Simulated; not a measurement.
# Al4W: relaxation and properties, part 3 of 4

Aim: for Al4W, find the equilibrium cell, compute bands, density of states and charges and compare with the cell as listed.

DFT PBE, scalar-relativistic, plane waves, PAW. Earlier steps stand in the parts before.

## Step 4: Bands, states and charges

Contents of input.yaml:

```yaml
crystal:
  lattice:
    - [2.6398091059, -8.9110308256, -0.0069289563]
    - [2.6398091059, 8.9110308256, -0.0069289563]
    - [-0.8963439094, 0.0, 5.164418943]
  atoms:
    - { symbol: Al, position: [0.8538631327, 0.8538631327, 0.4874273] }
    - { symbol: Al, position: [0.4956585508, 0.4956585508, 0.8480319268] }
    - { symbol: Al, position: [0.2643146015, 0.4183450648, 0.3125167495] }
    - { symbol: Al, position: [0.4183450648, 0.2643146015, 0.3125167495] }
    - { symbol: Al, position: [0.0672590592, 0.3039040319, 0.784572417] }
    - { symbol: Al, position: [0.3039040319, 0.0672590592, 0.784572417] }
    - { symbol: Al, position: [0.6955173172, 0.9426717279, 0.1929227748] }
    - { symbol: Al, position: [0.9426717279, 0.6955173172, 0.1929227748] }
    - { symbol: Al, position: [0.0799429161, 0.5502867412, 0.4177926052] }
    - { symbol: Al, position: [0.5502867412, 0.0799429161, 0.4177926052] }
    - { symbol: Al, position: [0.7266227027, 0.2266097434, 0.9280301533] }
    - { symbol: Al, position: [0.2266097434, 0.7266227027, 0.9280301533] }
    - { symbol: W, position: [0.0091907264, 0.0091907264, 0.0071760803] }
    - { symbol: W, position: [0.5338006988, 0.8073303653, 0.6697192568] }
    - { symbol: W, position: [0.8073303653, 0.5338006988, 0.6697192568] }
basis:
  ecutwfc: 420
kpoints:
  mp_grid: { grid: [8, 8, 8] }
  band_path:
    path:
      - [[0.0, 0.0, 0.0], [-0.5, 0.5, 0.0], [-0.5, 0.5, -0.5], [0.0, 0.0, -0.5], [0.0, 0.0, 0.0]]
      - [[0.0, 0.5, -0.5], [0.0, 0.0, 0.0], [0.0, 0.5, 0.0]]
    npoints: 10
hamiltonian:
  xc: pbe
scf:
  occupations: { method: gaussian, width: 0.1 }
  n_extra_bands: 37
output:
  forces: true
  stress: true
  eigenvalues: true
  populations: true
  dos: { projected: true, de: 0.02, nscf_kmesh: { grid: [12, 12, 12] } }
  bader: false
```

Started as:

```console
$ dft run input.yaml --threads 4 --pin off --max-ram 9216MiB --backend cpu --events-out ev --progress --plain --runs-dir out
```

Output:

```text
Warning: RAYON_NUM_THREADS=4 ignored (pool sized by the plan → 4); use --threads N
scf.n_extra_bands = 37 over 39 filled bands (N_el = 78.0): the run solves 76 bands
Engine: dft, aarch64-unknown-linux-gnu
Pseudopotentials: kind: paw
Pseudopotential: Al, paw, valence charge 3, recommended cutoff 420 eV (normal), Al.paw
Pseudopotential: W, paw, valence charge 14, recommended cutoff 420 eV (normal), W.paw
Functional definition: PBE
  parameter kappa = 0.804
  parameter beta = 0.06672455060314922
  exchange = pbe_x(kappa = kappa, mu = beta*pi^2/3)
  correlation = pbe_c(beta = beta)
Crystal: 15 atoms, lattice volume = 242.859 Å³
Basis set: ecut = 420 eV, 4727 PW (Γ), exchange–correlation on 128×128×72 points (8 copies of the dense FFT grid, shifted against one another)
Bands: 76, of which v1, the nominal top of the filled ones, is band 39 counted from 1 (38 counted from 0)
Symmetry: 2 space group operations
Space group: Cm (ITA 8), of the structure as read, at distance tolerance 6.2e-5 Å
k-points: 150 of 512 (time reversal used)
Non-local potential: Al, projectors of the file, l = 0: 2, l = 1: 2, l = 2: 1
Non-local potential: W, projectors of the file, l = 0: 3, l = 1: 2, l = 2: 2, l = 3: 1
PAW form: soft (Blöchl's): semilocal exchange-correlation on the pseudo side does not see the compensation charge
PAW one-centre angular grid: Al, 110 points (default); XC on 64 Gauss nodes
PAW one-centre angular grid: W, 590 points (default); XC on 64 Gauss nodes
Initial density: superposition of atomic densities (neutral atoms: chi_scale 0, normalization atom), corrected by the library's trained network
Initial wavefunctions: pseudopotential atomic-orbital guess
Functional: x = pbe(κ = 0.804, μ = 0.2195149727645171), c = pbe(β = 0.06672455060314922)
SCF iter   1: F=—  HF=-37606.716038 eV  |F-HF|=—  |Δ(HF+E_count)|=         —  Δρ=4.34e-3  dr2=7.59e-2  ethr=1.77e-3  ⟨swp⟩=5.4  Hψ=54457  notcnv=0  defer=2704
preconditioner: auto → Kerker (q_TF=auto, 2.258 Å⁻¹)  [metal: Δε(μ)=0.005 eV  Ē_g=8.915 eV  σ=0.100 eV  W_gap=0.03  n_scr=44 (ndim 8)  ℏωp=17.5 eV  f_vac=0.000  D(μ)=5.60/eV (n_scr^D=34)]
SCF iter   2: F=—  HF=-37606.707188 eV  |F-HF|=—  |Δ(HF+E_count)|=   8.85e-3  Δρ=2.37e-3  dr2=2.20e-2  ethr=9.73e-5  ⟨swp⟩=1.0  Hψ=13200  notcnv=0  defer=2823
SCF iter   3: F=—  HF=-37606.703278 eV  |F-HF|=—  |Δ(HF+E_count)|=   3.91e-3  Δρ=3.38e-4  dr2=6.40e-4  ethr=2.82e-5  ⟨swp⟩=2.3  Hψ=9613  notcnv=0  defer=2823
SCF iter   4: F=—  HF=-37606.703188 eV  |F-HF|=—  |Δ(HF+E_count)|=   9.02e-5  Δρ=7.48e-5  dr2=3.18e-5  ethr=8.20e-7  ⟨swp⟩=2.3  Hψ=10647  notcnv=0  defer=2823
SCF iter   5: F=—  HF=-37606.703446 eV  |F-HF|=—  |Δ(HF+E_count)|=   2.58e-4  Δρ=1.55e-5  dr2=1.97e-6  ethr=4.07e-8  ⟨swp⟩=2.3  Hψ=10811  notcnv=0  defer=2823
SCF iter   6: F=-37606.703445 eV  HF=-37606.703445 eV  |F-HF|=3.86e-8  |Δ(HF+E_count)|=   3.30e-7  Δρ=2.88e-6  dr2=5.05e-8  ethr=1.28e-10  ⟨swp⟩=13.8  Hψ=74763  notcnv=0
SCF 1 converged in 6 iterations: F = -37606.703445 eV  dr2 = 5.05e-8
NSCF: frozen V_eff on 62 k-points
NSCF: frozen V_eff on 476 k-points
SCF converged after 6 iterations
Free energy (F): -37606.703445 eV
Harris-Foulkes:  -37606.703445 eV  (|F-HF|=3.86e-8)
Internal energy: -37606.674447 eV  (E = F + TS)
E sigma→0 (E₀):  -37606.688946 eV
Entropy (-TS):   -0.028998 eV (-1.933 meV/atom)
Fermi energy:    10.356440 eV
--- Per-component energies (eV) ---
  E_band       = -496.569578
  E_kinetic    = 1632.366783
  E_local      = -4222.514934  (includes V_loc(G=0)·N_el)
  E_nonlocal   = 129.062747
  E_hartree    = 1727.065516
  E_xc         = -1280.154335
  E_vxc        = -1067.230888  (∫ρ·V_xc dr)
  E_paw        = -31298.558460  (= ΣΔE_a)
  E_vpaw       = -422.384523  (= ΣTr[D̂ρ^β])
  E_aug_tail   = -0.000206  (compensation charges beyond the density's cutoff)
  E_ewald      = -4293.941558
  E_smearing   = -0.028998  (= −TS)
  E_closure    = -0.000000  (closes the sum)
  Σ components = -37606.703445   (vs F -37606.703445, Δ=0.00e0)
--- Forces (eV/Å), atoms counted from 1 ---
  atom   1  Al     0.00095489    -0.00000000     0.00144479
  atom   2  Al    -0.00231504     0.00000000    -0.00039560
  atom   3  Al    -0.00060320     0.00265506     0.00037458
  atom   4  Al    -0.00060320    -0.00265506     0.00037458
  atom   5  Al     0.00042994    -0.00090247     0.00002637
  atom   6  Al     0.00042994     0.00090247     0.00002637
  atom   7  Al     0.00082998    -0.00003498     0.00128545
  atom   8  Al     0.00082998     0.00003498     0.00128545
  atom   9  Al     0.00015032    -0.00034412     0.00156752
  atom  10  Al     0.00015032     0.00034412     0.00156752
  atom  11  Al    -0.00037581     0.00094917    -0.00090409
  atom  12  Al    -0.00037581    -0.00094917    -0.00090409
  atom  13  W      0.00424090    -0.00000000    -0.00125827
  atom  14  W     -0.00188941    -0.00090810    -0.00225428
  atom  15  W     -0.00188941     0.00090810    -0.00225428
  max |Σ_I F_I| component: 3.56e-5 eV/Å
--- Stress (GPa, compression-positive) ---
       -0.000005       0.000000      -0.012364
        0.000000       0.023915      -0.000000
       -0.012364      -0.000000       0.012845
  P = ⅓ Tr σ = 0.0123 GPa (0.123 kbar)
--- Band table (eV; the first three rows and the last of 150) ---
  k-point 0: bands = ["-62.7377", "-62.7376", "-62.6193", "-27.0765", "-27.0728", "-27.0381", "-27.0357", "-27.0187", "-27.0026", "-26.9836", "-26.9398", "-26.8648", "-0.0778", "1.7916", "2.0030", "4.9273", "5.0271", "5.2577", "5.4281", "5.7865", "5.8354", "6.4347", "6.7205", "6.8808", "7.0404", "7.2356", "7.3129", "7.5297", "7.7973", "7.9185", "8.1877", "8.5296", "8.6835", "8.9991", "9.1013", "9.3913", "9.4759", "9.6784", "9.9585", "9.9726", "10.8305", "11.2466", "11.6502", "12.1908", "12.3829", "12.5863", "12.9599", "13.1346", "13.5257", "13.9069", "14.1237", "14.2642", "14.6403", "14.6871", "14.7330", "14.9332", "15.3248", "15.5433", "15.7349", "15.7500", "16.5368", "16.5636", "16.7144", "17.3006", "17.7149", "17.8376", "17.8498", "17.9497", "18.2086", "18.4753", "19.1751", "19.1898", "20.1139", "20.1814", "20.6758", "20.9907"]
  k-point 1: bands = ["-62.7377", "-62.7376", "-62.6193", "-27.0764", "-27.0728", "-27.0381", "-27.0359", "-27.0190", "-27.0026", "-26.9835", "-26.9398", "-26.8649", "0.0162", "1.8728", "2.0925", "4.1127", "5.0086", "5.3036", "5.5012", "5.8191", "5.8992", "6.1718", "6.2801", "7.0300", "7.1676", "7.4020", "7.5148", "7.7027", "7.9216", "8.0446", "8.2694", "8.5310", "8.8041", "9.0325", "9.1422", "9.2709", "9.3503", "9.7765", "9.8570", "10.0720", "10.8429", "11.4683", "11.4804", "12.2481", "12.5977", "12.6246", "12.7773", "13.0493", "13.3315", "13.7955", "14.0055", "14.2811", "14.4508", "14.7143", "14.7878", "14.9574", "15.5330", "15.6681", "15.8361", "16.2135", "16.4044", "16.5297", "16.7786", "17.2481", "17.7480", "17.7715", "17.9972", "18.1008", "18.5440", "18.7358", "19.1427", "19.3535", "19.4613", "20.0710", "20.3560", "20.4496"]
  k-point 2: bands = ["-62.7377", "-62.7376", "-62.6193", "-27.0763", "-27.0728", "-27.0382", "-27.0363", "-27.0195", "-27.0024", "-26.9834", "-26.9398", "-26.8650", "0.2963", "2.1107", "2.3570", "3.1125", "4.6091", "4.7643", "5.4813", "5.5563", "5.9943", "6.2492", "6.7420", "6.8098", "6.8691", "7.3210", "7.5818", "7.9433", "8.1095", "8.5781", "8.7192", "8.7659", "8.8559", "8.9148", "9.1399", "9.1853", "9.3383", "9.6666", "10.1233", "10.2170", "10.9364", "11.3009", "11.7034", "12.2261", "12.2422", "12.8437", "13.0612", "13.1827", "13.3487", "13.5831", "13.8087", "14.2636", "14.4010", "14.5599", "14.7312", "14.9677", "15.4338", "15.5775", "16.3074", "16.4836", "16.6447", "16.8371", "17.0937", "17.4150", "17.6203", "17.7819", "18.1905", "18.2349", "18.4735", "18.5495", "18.9046", "19.2496", "19.3134", "19.8267", "19.9594", "20.2613"]
  k-point 149: bands = ["-62.7377", "-62.7377", "-62.6193", "-27.0762", "-27.0727", "-27.0381", "-27.0371", "-27.0201", "-27.0032", "-26.9824", "-26.9398", "-26.8652", "1.6557", "1.8276", "1.9503", "2.0545", "4.8612", "5.0734", "5.1551", "5.3288", "5.7924", "6.0570", "6.3114", "6.7638", "7.1457", "7.3509", "7.5820", "7.6925", "8.0232", "8.2709", "8.3160", "8.3949", "8.6445", "9.0173", "9.3360", "9.4894", "9.8059", "10.3655", "10.4035", "10.9245", "11.3582", "11.5440", "12.2802", "12.3394", "12.9321", "13.0148", "13.3307", "13.3645", "13.5517", "13.8874", "14.0351", "14.1841", "14.2595", "14.3047", "14.4993", "14.8669", "15.0229", "15.2893", "15.9473", "16.2473", "16.4315", "16.4786", "16.8161", "16.8214", "16.9584", "17.2212", "17.2288", "17.8717", "17.9326", "18.5550", "19.0448", "19.5789", "19.8299", "20.3093", "20.4660", "20.7126"]
--- Löwdin populations: 15 sites ---
  site symbol       q [e]
     0     Al      2.9484
     1     Al      2.9528
     2     Al      2.9139
     3     Al      2.9139
     4     Al      2.9666
     5     Al      2.9666
     6     Al      2.9512
     7     Al      2.9512
     8     Al      2.9540
     9     Al      2.9540
    10     Al      2.9977
    11     Al      2.9977
    12      W     13.9975
    13      W     13.9562
    14      W     13.9562
  spilling = 0.007973 (of n_electrons = 78.000000)
```

It took 6.2 min on 4 threads of Arm Neoverse V1, shared host; peak memory 4.6 GiB.

By site:

```
atom  Löwdin electrons
 Al1              2.95
 Al2              2.95
 Al3              2.91
 Al4              2.91
 Al5              2.97
 Al6              2.97
 Al7              2.95
 Al8              2.95
 Al9              2.95
Al10              2.95
Al11              3.00
Al12              3.00
 W13             14.00
 W14             13.96
 W15             13.96
```

The Löwdin counts miss 0.62 of the 78 electrons, which the atomic orbitals do not span, so they are no charges.

bands.tsv at the labelled points (eV, zero at the Fermi level; the bands nearest the Fermi level):

```tsv
point	band 36	band 37	band 38	band 39	band 40	band 41	band 42	band 43
Γ	-0.96	-0.88	-0.68	-0.40	-0.38	0.47	0.89	1.29
Y	-0.99	-0.79	-0.75	-0.50	-0.43	0.73	0.94	1.49
M	-0.87	-0.55	0.01	0.05	0.57	1.00	1.19	1.92
A	-0.99	-0.58	-0.09	0.04	0.28	1.13	1.14	1.62
Γ	-0.96	-0.88	-0.68	-0.40	-0.38	0.47	0.89	1.29
L2	-0.46	-0.10	-0.07	0.10	0.78	1.50	1.78	2.02
Γ	-0.96	-0.88	-0.68	-0.40	-0.38	0.47	0.89	1.29
V2	-0.96	-0.83	-0.35	-0.05	0.85	0.91	1.44	1.71
```

States per cell in windows of 1 eV, from dos.tsv and pdos.tsv (zero at the Fermi level):

| from | to | total | Al 3s | Al 3p | W 5d |
| --- | --- | --- | --- | --- | --- |
| -8 | -7 | 3.03 | 1.01 | 1.66 | 0.13 |
| -7 | -6 | 3.64 | 1.17 | 1.98 | 0.29 |
| -6 | -5 | 4.75 | 1.42 | 2.42 | 0.71 |
| -5 | -4 | 5.32 | 1.48 | 2.36 | 1.24 |
| -4 | -3 | 5.74 | 1.11 | 2.73 | 1.62 |
| -3 | -2 | 8.03 | 0.89 | 3.82 | 3.05 |
| -2 | -1 | 11.30 | 0.82 | 4.73 | 5.41 |
| -1 | 0 | 8.19 | 0.48 | 3.20 | 4.20 |
| 0 | 1 | 3.27 | 0.30 | 1.39 | 1.37 |
| 1 | 2 | 6.42 | 0.91 | 2.71 | 2.24 |
| 2 | 3 | 8.08 | 1.68 | 3.14 | 2.12 |
| 3 | 4 | 8.42 | 1.99 | 3.33 | 1.84 |
| 4 | 5 | 8.25 | 1.82 | 3.61 | 1.48 |
| 5 | 6 | 8.27 | 1.53 | 4.00 | 1.05 |

Below -8 eV lie 28 or so more states.

(Continued in part 4 of 4.)
